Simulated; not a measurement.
**KRb2ScF6: a trial structure relaxed**

Aim: relax KRb2ScF6 from this start, structure reported for this formula (I4/m, No. 87), and see where it ends.

Program: an electronic-structure code. Level of theory: DFT PBE, scalar-relativistic, plane waves, PAW. These are calculated values, not measurements.

1 further run of the same task is left out (it didn't finish). Runs told in other sessions of the task aren't counted.

## (1) The starting structure

The structure is tetragonal, space group I4/m (No. 87). Conventional cell: a = 6.366 Å, b = 6.366 Å, c = 9.016 Å, α = 90.00°, β = 90.00°, γ = 90.00°. K (site symmetry 4/m) is surrounded by 6 F at 2.52 to 2.53 Å. Around Rb (site symmetry -4) lie 12 F at 3.05 to 3.35 Å. Sc (site symmetry 4/m) is surrounded by 6 F at 1.99 Å. Around F (site symmetry 4) lie 1 Sc at 1.99 Å and 1 K at 2.52 Å. F (site symmetry m) is surrounded by 1 Sc at 1.99 Å and 1 K at 2.53 Å.

As a file:

```cif
data_structure
_symmetry_space_group_name_H-M 'P 1'
_symmetry_Int_Tables_number 1
_cell_length_a 6.3706
_cell_length_b 6.3706
_cell_length_c 6.3706
_cell_angle_alpha 120.048
_cell_angle_beta 120.048
_cell_angle_gamma 89.917
_cell_volume 182.69
loop_
_atom_site_label
_atom_site_type_symbol
_atom_site_fract_x
_atom_site_fract_y
_atom_site_fract_z
_atom_site_occupancy
K1 K 0.50000 0.50000 0.00000 1
Rb1 Rb 0.25000 0.75000 0.50000 1
Rb2 Rb 0.75000 0.25000 0.50000 1
Sc1 Sc 0.00000 0.00000 0.00000 1
F1 F 0.22100 0.22100 0.00000 1
F2 F 0.77900 0.77900 0.00000 1
F3 F 0.24300 0.19600 0.43900 1
F4 F 0.19600 0.75700 0.95300 1
F5 F 0.75700 0.80400 0.56100 1
F6 F 0.80400 0.24300 0.04700 1
```

## (2) A first look at the start

input.yaml

```yaml
crystal:
  lattice:
    - [-3.183, 3.183, 4.508]
    - [3.183, -3.183, 4.508]
    - [3.183, 3.183, -4.508]
  atoms:
    - { symbol: K, position: [0.5, 0.5, 0.0] }
    - { symbol: Rb, position: [0.25, 0.75, 0.5] }
    - { symbol: Rb, position: [0.75, 0.25, 0.5] }
    - { symbol: Sc, position: [0.0, 0.0, 0.0] }
    - { symbol: F, position: [0.221, 0.221, 0.0] }
    - { symbol: F, position: [0.779, 0.779, 0.0] }
    - { symbol: F, position: [0.243, 0.196, 0.439] }
    - { symbol: F, position: [0.196, 0.757, 0.953] }
    - { symbol: F, position: [0.757, 0.804, 0.561] }
    - { symbol: F, position: [0.804, 0.243, 0.047] }
basis:
  ecutwfc: 420
kpoints:
  mp_grid: { grid: [4, 4, 4] }
hamiltonian:
  xc: pbe
scf:
  occupations: { method: gaussian, width: 0.1 }
  lower_state_search: "off"
output:
  forces: true
  stress: true
  eigenvalues: true
```

The run is started by

```console
$ dft run input.yaml --threads 1 --pin off --max-ram 2560MiB --backend cpu --events-out ev --progress --plain --runs-dir out
```

What it wrote:

```text
Warning: RAYON_NUM_THREADS=1 ignored (pool sized by the plan → 1); use --threads N
Engine: dft, aarch64-unknown-linux-gnu
Pseudopotentials: kind: paw
Pseudopotential: K, paw, valence charge 9, recommended cutoff 420 eV (normal), K.paw
Pseudopotential: Rb, paw, valence charge 9, recommended cutoff 420 eV (normal), Rb.paw
Pseudopotential: Sc, paw, valence charge 11, recommended cutoff 420 eV (normal), Sc.paw
Pseudopotential: F, paw, valence charge 7, recommended cutoff 420 eV (normal), F.paw
Functional definition: PBE
  parameter kappa = 0.804
  parameter beta = 0.06672455060314922
  exchange = pbe_x(kappa = kappa, mu = beta*pi^2/3)
  correlation = pbe_c(beta = beta)
Crystal: 10 atoms, lattice volume = 182.691 Å³
Basis set: ecut = 420 eV, 3527 PW (Γ), exchange–correlation on 90×90×90 points (8 copies of the dense FFT grid, shifted against one another)
Bands: 50, of which v1, the nominal top of the filled ones, is band 40 counted from 1 (39 counted from 0)
Symmetry: 8 space group operations
Space group: I4/m (ITA 87), of the structure as read, at distance tolerance 5.7e-5 Å
k-points: 14 of 64
Non-local potential: K, projectors of the file, l = 0: 3, l = 1: 2, l = 2: 2
Non-local potential: Rb, projectors of the file, l = 0: 3, l = 1: 2, l = 2: 2
Non-local potential: Sc, projectors of the file, l = 0: 3, l = 1: 2, l = 2: 3, l = 3: 1
Non-local potential: F, projectors of the file, l = 0: 2, l = 1: 2, l = 2: 1
PAW form: soft (Blöchl's): semilocal exchange-correlation on the pseudo side does not see the compensation charge
PAW one-centre angular grid: K, 110 points (default); XC on 64 Gauss nodes
PAW one-centre angular grid: Rb, 110 points (default); XC on 64 Gauss nodes
PAW one-centre angular grid: Sc, 590 points (default); XC on 64 Gauss nodes
PAW one-centre angular grid: F, 110 points (default); XC on 64 Gauss nodes
Initial density: superposition of atomic densities (neutral atoms: chi_scale 0, normalization atom), corrected by the library's trained network
Initial wavefunctions: pseudopotential atomic-orbital guess
Functional: x = pbe(κ = 0.804, μ = 0.2195149727645171), c = pbe(β = 0.06672455060314922)
SCF iter   1: F=—  HF=-15074.733881 eV  |F-HF|=—  |Δ(HF+E_count)|=         —  Δρ=4.72e-4  dr2=2.81e-4  ethr=1.77e-3  ⟨swp⟩=7.0  Hψ=3079  notcnv=0
preconditioner: auto → Resta (q_TF=auto, 2.377 Å⁻¹)  ε∞=2.9  [insulator: Δε(μ)=6.668 eV  Ē_g=17.784 eV  σ=0.100 eV  W_gap=1.00  n_scr=50 (ndim 8)  ℏωp=24.3 eV  f_vac=0.122  D(μ)=0.00/eV (n_scr^D=0)  ε∞_Penn≈2.9]
SCF iter   2: F=—  HF=-15074.734249 eV  |F-HF|=—  |Δ(HF+E_count)|=   3.69e-4  Δρ=2.59e-4  dr2=1.13e-4  ethr=3.51e-7  ⟨swp⟩=3.0  Hψ=1575  notcnv=0
SCF iter   3: F=—  HF=-15074.734521 eV  |F-HF|=—  |Δ(HF+E_count)|=   2.72e-4  Δρ=2.50e-4  dr2=7.51e-5  ethr=1.41e-7  ⟨swp⟩=2.0  Hψ=1093  notcnv=0
automatic band count: iteration 3 solves 49 bands in place of 50: the levels show a gap, and the empty bands left out lie too high to hold charge; the band table lists the bands solved (type scf.n_extra_bands for more)
SCF iter   4: F=—  HF=-15074.734536 eV  |F-HF|=—  |Δ(HF+E_count)|=   1.52e-5  Δρ=4.70e-5  dr2=3.81e-6  ethr=9.39e-8  ⟨swp⟩=2.0  Hψ=994  notcnv=0
SCF iter   5: F=—  HF=-15074.734538 eV  |F-HF|=—  |Δ(HF+E_count)|=   1.76e-6  Δρ=1.23e-5  dr2=2.99e-7  ethr=4.76e-9  ⟨swp⟩=2.1  Hψ=902  notcnv=0
SCF iter   6: F=-15074.734538 eV  HF=-15074.734538 eV  |F-HF|=1.68e-8  |Δ(HF+E_count)|=   2.03e-7  Δρ=2.96e-6  dr2=1.23e-8  ethr=1.25e-10  ⟨swp⟩=8.6  Hψ=3061  notcnv=0
SCF 1 converged in 6 iterations: F = -15074.734538 eV  dr2 = 1.23e-8
SCF converged after 6 iterations
Free energy (F): -15074.734538 eV
Harris-Foulkes:  -15074.734538 eV  (|F-HF|=1.68e-8)
Internal energy: -15074.734538 eV  (E = F + TS)
E sigma→0 (E₀):  -15074.734538 eV
Fermi energy:    4.891540 eV
--- Per-component energies (eV) ---
  E_band       = -649.289294
  E_kinetic    = 2149.706300
  E_local      = -6761.100436  (includes V_loc(G=0)·N_el)
  E_nonlocal   = 876.598663
  E_hartree    = 2444.388860
  E_xc         = -986.683161
  E_vxc        = -1190.798339  (∫ρ·V_xc dr)
  E_paw        = -8174.888575  (= ΣΔE_a)
  E_vpaw       = -612.481281  (= ΣTr[D̂ρ^β])
  E_aug_tail   = 0.012368  (compensation charges beyond the density's cutoff)
  E_ewald      = -4622.768557
  E_smearing   = -0.000000  (= −TS)
  E_closure    = -0.000000  (closes the sum)
  Σ components = -15074.734538   (vs F -15074.734538, Δ=0.00e0)
--- Forces (eV/Å), atoms counted from 1 ---
  atom   1  K     -0.00000000    -0.00000000    -0.00000000
  atom   2  Rb     0.00000000     0.00000000     0.00000000
  atom   3  Rb     0.00000000     0.00000000     0.00000000
  atom   4  Sc    -0.00000000     0.00000000     0.00000000
  atom   5  F      0.00000000     0.00000000     0.51541909
  atom   6  F      0.00000000    -0.00000000    -0.51541909
  atom   7  F      0.33804286     0.50992221     0.00000000
  atom   8  F     -0.50992221     0.33804286    -0.00000000
  atom   9  F     -0.33804286    -0.50992221     0.00000000
  atom  10  F      0.50992221    -0.33804286    -0.00000000
  max |Σ_I F_I| component: 1.11e-16 eV/Å
--- Stress (GPa, compression-positive) ---
        3.269067       0.000000       0.000000
       -0.000000       3.269067       0.000000
        0.000000       0.000000       3.266785
  P = ⅓ Tr σ = 3.2683 GPa (32.683 kbar)
--- Band table (eV; the first three rows and the last of 14) ---
  k-point 0: bands = ["-43.6541", "-23.6444", "-22.6722", "-22.6722", "-22.6599", "-21.4070", "-21.3781", "-17.8366", "-17.6989", "-17.6894", "-17.2246", "-17.2189", "-17.2189", "-7.2117", "-7.2117", "-7.2105", "-5.6251", "-5.6251", "-5.6057", "-5.4543", "-5.4543", "-5.4513", "-0.2582", "-0.1173", "-0.1077", "0.1395", "0.1470", "0.1470", "0.6409", "0.6409", "0.6434", "1.0892", "1.1115", "1.1115", "1.3624", "1.3624", "1.3715", "1.5364", "1.5579", "1.5579", "8.2234", "9.1185", "9.1185", "9.1404", "10.4961", "10.5751", "11.4386", "11.4417", "11.4417"]
  k-point 1: bands = ["-43.6541", "-23.6448", "-22.6725", "-22.6716", "-22.6600", "-21.3994", "-21.3814", "-17.8544", "-17.7100", "-17.6896", "-17.2264", "-17.2210", "-17.1958", "-7.2198", "-7.2110", "-7.2099", "-5.5902", "-5.5721", "-5.5207", "-5.4907", "-5.4470", "-5.4442", "-0.2182", "-0.1112", "0.0015", "0.0793", "0.1792", "0.1836", "0.5148", "0.6173", "0.6187", "1.0429", "1.0593", "1.0764", "1.0809", "1.3340", "1.3431", "1.4598", "1.4656", "1.5561", "9.0015", "9.1385", "9.2076", "9.2224", "10.8242", "10.9205", "11.2717", "11.5809", "11.7319"]
  k-point 2: bands = ["-43.6541", "-23.6435", "-22.6748", "-22.6726", "-22.6602", "-21.3916", "-21.3848", "-17.8571", "-17.6964", "-17.6874", "-17.2282", "-17.2247", "-17.2157", "-7.2099", "-7.2090", "-7.1993", "-5.5553", "-5.5382", "-5.5270", "-5.4398", "-5.4372", "-5.4105", "-0.2525", "-0.1500", "-0.1338", "-0.1115", "0.2146", "0.2170", "0.5534", "0.5947", "0.5960", "0.9780", "1.0640", "1.0742", "1.1805", "1.3138", "1.3218", "1.3273", "1.3506", "1.5542", "9.1564", "9.2743", "9.2818", "10.1594", "10.5228", "11.0204", "11.3929", "11.5099", "11.5290"]
  k-point 13: bands = ["-43.6541", "-23.6435", "-22.6725", "-22.6725", "-22.6622", "-21.3911", "-21.3859", "-17.8589", "-17.6939", "-17.6890", "-17.2225", "-17.2223", "-17.2223", "-7.2108", "-7.2108", "-7.1979", "-5.5526", "-5.5526", "-5.5143", "-5.4459", "-5.4459", "-5.4022", "-0.2426", "-0.1788", "-0.1242", "-0.0999", "0.2159", "0.2159", "0.5478", "0.5962", "0.5962", "1.0003", "1.0818", "1.0818", "1.1871", "1.3173", "1.3173", "1.3268", "1.3268", "1.5512", "9.1686", "9.2751", "9.2751", "10.0830", "10.5079", "11.0525", "11.3713", "11.4800", "11.6440"]
```

It took 6.2 s on 1 thread of Arm Neoverse V2, shared host; peak memory 0.46 GiB.

From the probe: pressure 3.3 GPa, largest force 0.61 eV/Å, gap on this mesh 6.67 eV. With stress or forces this large, a rough relaxation on a coarse mesh goes ahead of the careful one.

[end of part 1 of 3]
